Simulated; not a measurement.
# C₂H₅AlSi: Born-Oppenheimer dynamics

What does C₂H₅AlSi do in its first 20 fs at constant energy, with the temperature set to 1000 K?

Program: an electronic-structure code, Gaussian basis. Level of theory: revPBE/def2-SVP with D4 dispersion. These are calculated values, not measurements.

### Step 1. Structure used throughout

The structure was relaxed beforehand with PBE0-D4 in a triple-zeta def2 set.

SMILES `C=[C]1[AlH][SiH2]1`, 9 atoms, charge 0, spin multiplicity 1.

Atoms are counted from 1 here; the program's logs count them from 0.

Bond lengths: C1–C2 1.335 Å, C1–H5 1.091 Å, C1–H6 1.090 Å, C2–Al3 1.931 Å, C2–Si4 1.894 Å, Al3–Si4 2.353 Å, Al3–H7 1.584 Å, Si4–H8 1.492 Å, Si4–H9 1.493 Å. Angles: C2–C1–H5 122.8°, C2–C1–H6 122.2°, H5–C1–H6 115.0°, C1–C2–Al3 137.8°, C1–C2–Si4 134.3°, Al3–C2–Si4 75.9°, C2–Al3–Si4 51.3°, C2–Al3–H7 143.3°, Si4–Al3–H7 164.7°, C2–Si4–Al3 52.8°, C2–Si4–H8 110.3°, C2–Si4–H9 120.9°, Al3–Si4–H8 113.5°, Al3–Si4–H9 135.5°, H8–Si4–H9 109.3°.

### Step 2. The run

in.yaml reads:

```yaml
crystal:
  periodic: [false, false, false]
  atoms:
    - {symbol: C, position_ang: [-0.727774, 1.206697, -0.847547]}
    - {symbol: C, position_ang: [-0.171868, 0.065015, -0.434044]}
    - {symbol: Al, position_ang: [1.589869, -0.721560, -0.351680]}
    - {symbol: Si, position_ang: [-0.169658, -0.889203, 1.201451]}
    - {symbol: H, position_ang: [-1.505835, 1.723745, -0.283191]}
    - {symbol: H, position_ang: [-0.435272, 1.690225, -1.779357]}
    - {symbol: H, position_ang: [2.997864, -0.762182, -1.075527]}
    - {symbol: H, position_ang: [-0.963374, -2.145221, 1.068223]}
    - {symbol: H, position_ang: [-0.525353, -0.213815, 2.484473]}
basis:
  gaussian: {orbitals: def2-SVP}
hamiltonian: {xc: {name: revPBE}, dispersion: d4}
md: {timestep: 1 fs, n_steps: 20, ensemble: nve, temperature: 1000, initial_velocities: maxwell_boltzmann, seed: 571}
```

The run is started by

```bash
dft run in.yaml --threads 2 --pin off --events-out ev --progress --plain --max-ram 4352MiB
```

The program printed (excerpt; [...] marks lines left out):

```text
Functional definition: revPBE
  name "revPBE"
  cite "Zhang & Yang, Phys. Rev. Lett. 80, 890 (1998) doi:10.1103/PhysRevLett.80.890"
  cite "Perdew, Burke & Ernzerhof, Phys. Rev. Lett. 77, 3865 (1996) doi:10.1103/PhysRevLett.77.3865"
[...]
995 factors; their error is unknown
[...]
mean field -16617.62591493 eV, -610.6864885423 hartree, gradient 1.9e-5 eV, S^2 0.000000; 0 other end points of the search recorded, 0 dependent functions left out
[...]
reference -16617.62596340 eV, -610.6864903234 hartree; 22, 22 occupied and 67, 67 virtual orbitals, 995 factors
md step     0: t =     0.00 fs  T =  1000.0 K  F+E_penalty+E_count = -16618.17791534 eV  E_kin = 0.904820 eV  conserved = -16617.27309534 eV  (29 SCF iters)
[...]
md step     5: t =     5.00 fs  T =   769.7 K  F+E_penalty+E_count = -16617.96655487 eV  E_kin = 0.696415 eV  conserved = -16617.27014007 eV  (31 SCF iters, 5 dispersion substeps)
[...]
md step    10: t =    10.00 fs  T =   561.9 K  F+E_penalty+E_count = -16617.77709058 eV  E_kin = 0.508421 eV  conserved = -16617.26866963 eV  (31 SCF iters, 5 dispersion substeps)
[...]
md step    15: t =    15.00 fs  T =   711.5 K  F+E_penalty+E_count = -16617.91681319 eV  E_kin = 0.643758 eV  conserved = -16617.27305566 eV  (31 SCF iters, 5 dispersion substeps)
[...]
md step    19: t =    19.00 fs  T =   565.9 K  F+E_penalty+E_count = -16617.77612060 eV  E_kin = 0.512035 eV  conserved = -16617.26408604 eV  (31 SCF iters, 5 dispersion substeps)
[...]
md step    20: t =    20.00 fs  T =   628.7 K  F+E_penalty+E_count = -16617.83666183 eV  E_kin = 0.568863 eV  conserved = -16617.26779907 eV  (30 SCF iters, 5 dispersion substeps)
Total energy: -16617.83671037 eV, -610.6942351316 hartree
Atom 0 at    -0.860960     1.206937    -0.909154 Å, force    -0.806602     0.907063    -0.819535 eV/Å
Atom 1 at    -0.089914     0.278239    -0.321138 Å, force     1.316207    -0.700316    -0.806635 eV/Å
Atom 2 at     1.636369    -0.796857    -0.377079 Å, force    -1.075269     0.740960     0.372703 eV/Å
Atom 3 at    -0.182167    -0.935630     1.184983 Å, force     0.831639     0.420252    -0.604088 eV/Å
Atom 4 at    -1.768132     1.614556    -0.397577 Å, force     0.081430    -0.140080    -0.060617 eV/Å
Atom 5 at    -0.738894     1.672084    -1.960861 Å, force     0.258753    -0.671297     1.209236 eV/Å
Atom 6 at     3.168668    -0.380916    -0.427881 Å, force     0.241812    -0.181417    -0.210597 eV/Å
Atom 7 at    -1.419331    -1.679311     1.312294 Å, force    -0.939032    -0.639518     0.024071 eV/Å
Atom 8 at     0.040031    -0.168164     2.416089 Å, force     0.091062     0.264353     0.895461 eV/Å
Dipole moment:     0.038667    -0.106305    -0.265128 e Å
```

Run time: 33 s. Hardware: 2 threads of Arm Neoverse V1, shared host.

### Step 3. Frames and traces

Step by step, with energies from the first frame:

```csv
time (fs),T (K),potential (meV),conserved (meV),Si4–H8 (Å)
0.0,1000,0.0,0.00,1.492
1.0,918,78.8,4.81,1.460
2.0,831,161.9,9.25,1.438
3.0,801,187.3,6.84,1.431
4.0,798,185.6,3.13,1.440
5.0,770,211.4,2.95,1.462
6.0,705,271.6,4.87,1.493
7.0,633,339.1,6.75,1.528
8.0,582,385.4,7.42,1.560
9.0,564,400.6,6.37,1.586
10.0,562,400.8,4.42,1.601
11.0,550,412.0,4.59,1.606
12.0,538,426.6,8.19,1.599
13.0,574,394.2,8.51,1.581
14.0,657,313.4,3.01,1.554
15.0,711,261.1,0.04,1.521
16.0,688,284.3,2.25,1.488
17.0,616,353.5,6.33,1.460
18.0,560,407.4,9.25,1.442
19.0,566,401.8,9.01,1.438
20.0,629,341.3,5.30,1.449
```

Positions (Å) and forces (eV/Å) at 20.0 fs:

```xyz
9

C    -0.861    1.207   -0.909   -0.807    0.907   -0.820
C    -0.090    0.278   -0.321    1.316   -0.700   -0.807
Al    1.636   -0.797   -0.377   -1.075    0.741    0.373
Si   -0.182   -0.936    1.185    0.832    0.420   -0.604
H    -1.768    1.615   -0.398    0.081   -0.140   -0.061
H    -0.739    1.672   -1.961    0.259   -0.671    1.209
H     3.169   -0.381   -0.428    0.242   -0.181   -0.211
H    -1.419   -1.679    1.312   -0.939   -0.640    0.024
H     0.040   -0.168    2.416    0.091    0.264    0.895
```

### Step 4. Results

| quantity | value |
| --- | --- |
| length | 20 steps of 1.0 fs |
| temperature, first and last frame | 1000, 629 K |
| temperature, second half | mean 605 K, from 538 to 711 K |
| swing of the potential | 427 meV |
| largest change of the conserved energy | 9.25 meV |
| range of Si4–H8 | 1.431 to 1.606 Å |

What this shows: From 1000 K at the start the temperature swings between 538 and 1000 K: with 9 atoms it has no steady value yet; starting near a minimum, about half of the kinetic energy flows into the potential. The conserved energy moves by 9.25 meV, 2.2 % of the potential's swing, so the step is short enough for this stretch. Si4–H8 swings most, by 0.17 Å; no bond breaks. A run of 20 fs gives no averages.
